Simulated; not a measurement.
# Cis-MnCl2(en)2 (C4H16Cl2MnN4): the relaxed shape and its frontier levels

What does cis-MnCl2(en)2 (C4H16Cl2MnN4) look like as a sextet, and where do its frontier electrons sit?

Computed with an electronic-structure code, Gaussian basis. Level: UKS PBE0-D4/def2-TZVP.

Levels to be run: a search for the lowest solution at PBE-D4/def2-SVP; a single point at PBE0-D4/def2-TZVP.

2 further runs of the same task are left out: 2 set aside as unsound or not needed.

**1. The relaxed structure**

The geometry is that of the sextet, from an earlier relaxation (PBE-D4/def2-SVP).

27 atoms, charge 0, spin multiplicity 6.

Atoms are counted from 1 here; the program's logs count them from 0.

Bond lengths: C1–C2 1.534 Å, C1–N8 1.472 Å, C1–H14 1.113 Å, C1–H15 1.111 Å, C2–N9 1.462 Å, C2–H16 1.112 Å, C2–H17 1.116 Å, C3–C4 1.534 Å, C3–N10 1.462 Å, C3–H22 1.116 Å, C3–H23 1.112 Å, C4–N11 1.472 Å, C4–H24 1.111 Å, C4–H25 1.113 Å, Cl5–Mn7 2.437 Å, Cl6–Mn7 2.437 Å, Mn7–N8 2.407 Å, Mn7–N9 2.287 Å and more. Angles: C2–C1–N8 111.0°, C2–C1–H14 109.9°, C2–C1–H15 108.3°, N8–C1–H14 113.2°, N8–C1–H15 106.7°, H14–C1–H15 107.6°, C1–C2–N9 108.9°, C1–C2–H16 109.7°, C1–C2–H17 109.3°, N9–C2–H16 108.1°, N9–C2–H17 114.0°, H16–C2–H17 106.7°, C4–C3–N10 108.9°, C4–C3–H22 109.3°, C4–C3–H23 109.7°, N10–C3–H22 114.0°, N10–C3–H23 108.1°, H22–C3–H23 106.7° and more.

No spin-orbit coupling is included.

Bonds by kind at the end (by distance):

```
 bond  count  shortest (Å)  longest (Å)
  C–N      4         1.462        1.472
 Mn–N      4         2.287        2.407
Cl–Mn      2         2.437        2.437
  C–C      2         1.534        1.534
  C–H      8         1.111        1.116
  H–N      8         1.027        1.032
```

**2. Searching for the lowest solution, PBE-D4/def2-SVP**

start.molden holds the orbitals of an earlier run on this state, given as this run's starting guess.

File in.yaml:

```yaml
crystal:
  periodic: [false, false, false]
  atoms:
    - {symbol: C, position_ang: [-1.960885, 1.792126, 1.085216]}
    - {symbol: C, position_ang: [-0.889984, 2.777019, 0.598847]}
    - {symbol: C, position_ang: [0.608312, -2.778413, -0.881249]}
    - {symbol: C, position_ang: [1.078238, -1.794308, -1.960161]}
    - {symbol: Cl, position_ang: [-0.070716, -0.455773, 2.903488]}
    - {symbol: Cl, position_ang: [2.890860, 0.463329, -0.101311]}
    - {symbol: Mn, position_ang: [0.605801, 0.001045, 0.606961]}
    - {symbol: N, position_ang: [-1.754864, 0.456531, 0.501578]}
    - {symbol: N, position_ang: [0.428915, 2.254681, 0.953213]}
    - {symbol: N, position_ang: [0.972592, -2.249519, 0.432312]}
    - {symbol: N, position_ang: [0.490320, -0.460827, -1.751943]}
    - {symbol: H, position_ang: [-2.364293, 0.285355, -0.306992]}
    - {symbol: H, position_ang: [-1.925499, -0.261393, 1.223002]}
    - {symbol: H, position_ang: [-2.974332, 2.205926, 0.884783]}
    - {symbol: H, position_ang: [-1.855907, 1.679316, 2.185129]}
    - {symbol: H, position_ang: [-0.939685, 2.868021, -0.508607]}
    - {symbol: H, position_ang: [-1.104039, 3.790033, 1.014647]}
    - {symbol: H, position_ang: [0.598585, 2.294190, 1.968124]}
    - {symbol: H, position_ang: [1.217951, 2.706165, 0.474526]}
    - {symbol: H, position_ang: [1.989441, -2.281376, 0.591753]}
    - {symbol: H, position_ang: [0.504878, -2.701618, 1.227507]}
    - {symbol: H, position_ang: [1.028015, -3.789639, -1.096215]}
    - {symbol: H, position_ang: [-0.499033, -2.876226, -0.919600]}
    - {symbol: H, position_ang: [2.178637, -1.675508, -1.867377]}
    - {symbol: H, position_ang: [0.868985, -2.212240, -2.970163]}
    - {symbol: H, position_ang: [-0.327582, -0.296934, -2.350896]}
    - {symbol: H, position_ang: [1.205281, 0.260047, -1.936561]}
basis:
  gaussian: {orbitals: def2-SVP, initial_orbitals: start.molden}
magnetization: {spin_polarized: true, initial_magnetization: 5}
hamiltonian: {xc: pbe, dispersion: d4}
output: {orbitals: {seedname: orbitals}}
```

On the command line:

```
$ dft run in.yaml --threads 2 --pin off --events-out ev --progress --plain --max-ram 32768MiB --backend cuda --devices 0, --max-vram 18GiB
```

The log of the run:

```text
Functional definition: PBE
  name "PBE"
  cite "Perdew, Burke & Ernzerhof, Phys. Rev. Lett. 77, 3865 (1996) doi:10.1103/PhysRevLett.77.3865"
  parent pbe
  parameter kappa = 0.804
  parameter beta = 0.06672455060314922
  exchange = pbe_x(kappa = kappa, mu = beta*pi^2/3)
  correlation = pbe_c(beta = beta)
3065 factors; their error is unknown
mean field evaluation 1: about -66605.0111 eV, gradient 1.1e2 eV
mean field evaluation 2: about -66643.3549 eV, gradient 6.3e1 eV
mean field evaluation 4: about -66690.4971 eV, gradient 5.2e0 eV
mean field evaluation 8: about -66690.7281 eV, gradient 3.9e-4 eV
mean field evaluation 16: about -66681.8260 eV, gradient 3.6e1 eV
mean field -66690.72806675 eV, -2450.8390518541 hartree, gradient 1.0e-5 eV, S^2 8.755106; 1 other end points of the search recorded, 0 dependent functions left out
reference -66690.72814445 eV, -2450.8390547096 hartree; 66, 61 occupied and 193, 198 virtual orbitals, 3065 factors
Total energy: -66691.63049278 eV, -2450.8722153988 hartree
```

It took 6.5 s on 1 × H100 (card shared with other runs) with 2 threads of AMD EPYC 7R13, shared host; peak host memory 0.97 GiB.

HOMO -3.13 eV, LUMO -0.76 eV (over both spins); ⟨S²⟩ 8.755 (pure: 8.75).

**3. Single point, PBE0-D4/def2-TZVP**

in.yaml: that of step 2 with these lines changed.

```diff
@@ -31,5 +31,6 @@
 basis:
-  gaussian: {orbitals: def2-SVP, initial_orbitals: start.molden}
+  gaussian: {orbitals: def2-TZVP, fitting: {mean_field: def2-universal-jkfit}, initial_orbitals: start.molden}
 magnetization: {spin_polarized: true, initial_magnetization: 5}
-hamiltonian: {xc: pbe, dispersion: d4}
+hamiltonian: {xc: pbe0, dispersion: d4}
+scf: {omitted_lower_state_checks: [starts]}
 output: {orbitals: {seedname: orbitals}}
```

Same command.

The log of the run (excerpt; [...] marks lines left out):

```text
Functional definition: PBE0
  name "PBE0"
  cite "Adamo & Barone, J. Chem. Phys. 110, 6158 (1999) doi:10.1063/1.478522"
  cite "Perdew, Burke & Ernzerhof, Phys. Rev. Lett. 77, 3865 (1996) doi:10.1103/PhysRevLett.77.3865"
  parent pbe
[...]
1416 factors; integrals over basis functions are off by at most 4.0e-1 eV
[...]
mean field -66719.27177430 eV, -2451.8880137590 hartree, gradient 7.5e-6 eV, S^2 8.755469; 0 other end points of the search recorded, 0 dependent functions left out
reference -66719.27181890 eV, -2451.8880153978 hartree; 66, 61 occupied and 397, 402 virtual orbitals, 1416 factors
Total energy: -66720.05487013 eV, -2451.9167919998 hartree
Checks for a lower state left out: starts
```

It took 4.7 s on 1 × H100 (card shared with other runs) with 2 threads of AMD EPYC 7R13, shared host; peak host memory 1 GiB.

From the report: HOMO -5.58 eV, LUMO 0.07 eV (over both spins); ⟨S²⟩ 8.755 (pure: 8.75).

Mulliken charges, from this run's orbitals:

C1 -0.19; C2 -0.07; C3 -0.07; C4 -0.19; Cl5 -0.60; Cl6 -0.60; Mn7 0.70; N8 -0.52; N9 -0.48; N10 -0.48; N11 -0.51; H12 0.22; H13 0.26; H14 0.12; H15 0.16; H16 0.10; H17 0.12; H18 0.26; H19 0.26; H20 0.26; H21 0.26; H22 0.12; H23 0.10; H24 0.16; H25 0.12; H26 0.22; H27 0.26

Mulliken spin populations:

C1 0.01; C2 0.00; C3 0.00; C4 0.01; Cl5 0.04; Cl6 0.04; Mn7 4.90; N8 -0.01; N9 -0.01; N10 -0.01; N11 -0.01; H12 0.00; H13 0.00; H14 0.00; H15 0.00; H16 0.00; H17 0.00; H18 0.00; H19 0.00; H20 0.00; H21 0.00; H22 0.00; H23 0.00; H24 0.00; H25 0.00; H26 0.00; H27 0.00

Largest Mayer bond orders: C1–C2 1.00; C3–C4 1.00; C1–N8 0.99; C4–N11 0.99; C2–N9 0.98; C3–N10 0.98; C1–H14 0.96; C4–H25 0.96; C2–H16 0.96; C3–H23 0.96.

**4. Results**

```
                                         quantity                                               value
                                      point group                                                  C2
                     near neighbours of the metal  Cl 2.44, Cl 2.44, N 2.41, N 2.29, N 2.29, N 2.41 Å
HOMO, LUMO at PBE0-D4/def2-TZVP (over both spins)                                      -5.58, 0.07 eV
                                             ⟨S²⟩                                               8.755
charge on the metal (Mulliken, PBE0-D4/def2-TZVP)                                             +0.70 e
                     spin on the metal (Mulliken)                                                4.90
```

What this shows: The metal has 6 near neighbours by the distance rule, from 2.29 to 2.44 Å. Of 5 unpaired electrons, 4.90 sit on the metal by Mulliken's count. No usable vibrations, so a minimum isn't proven. Whether this spin is the lowest isn't tested here. The point group is read from a loosely relaxed geometry; soft torsions can leave it below the true symmetry.
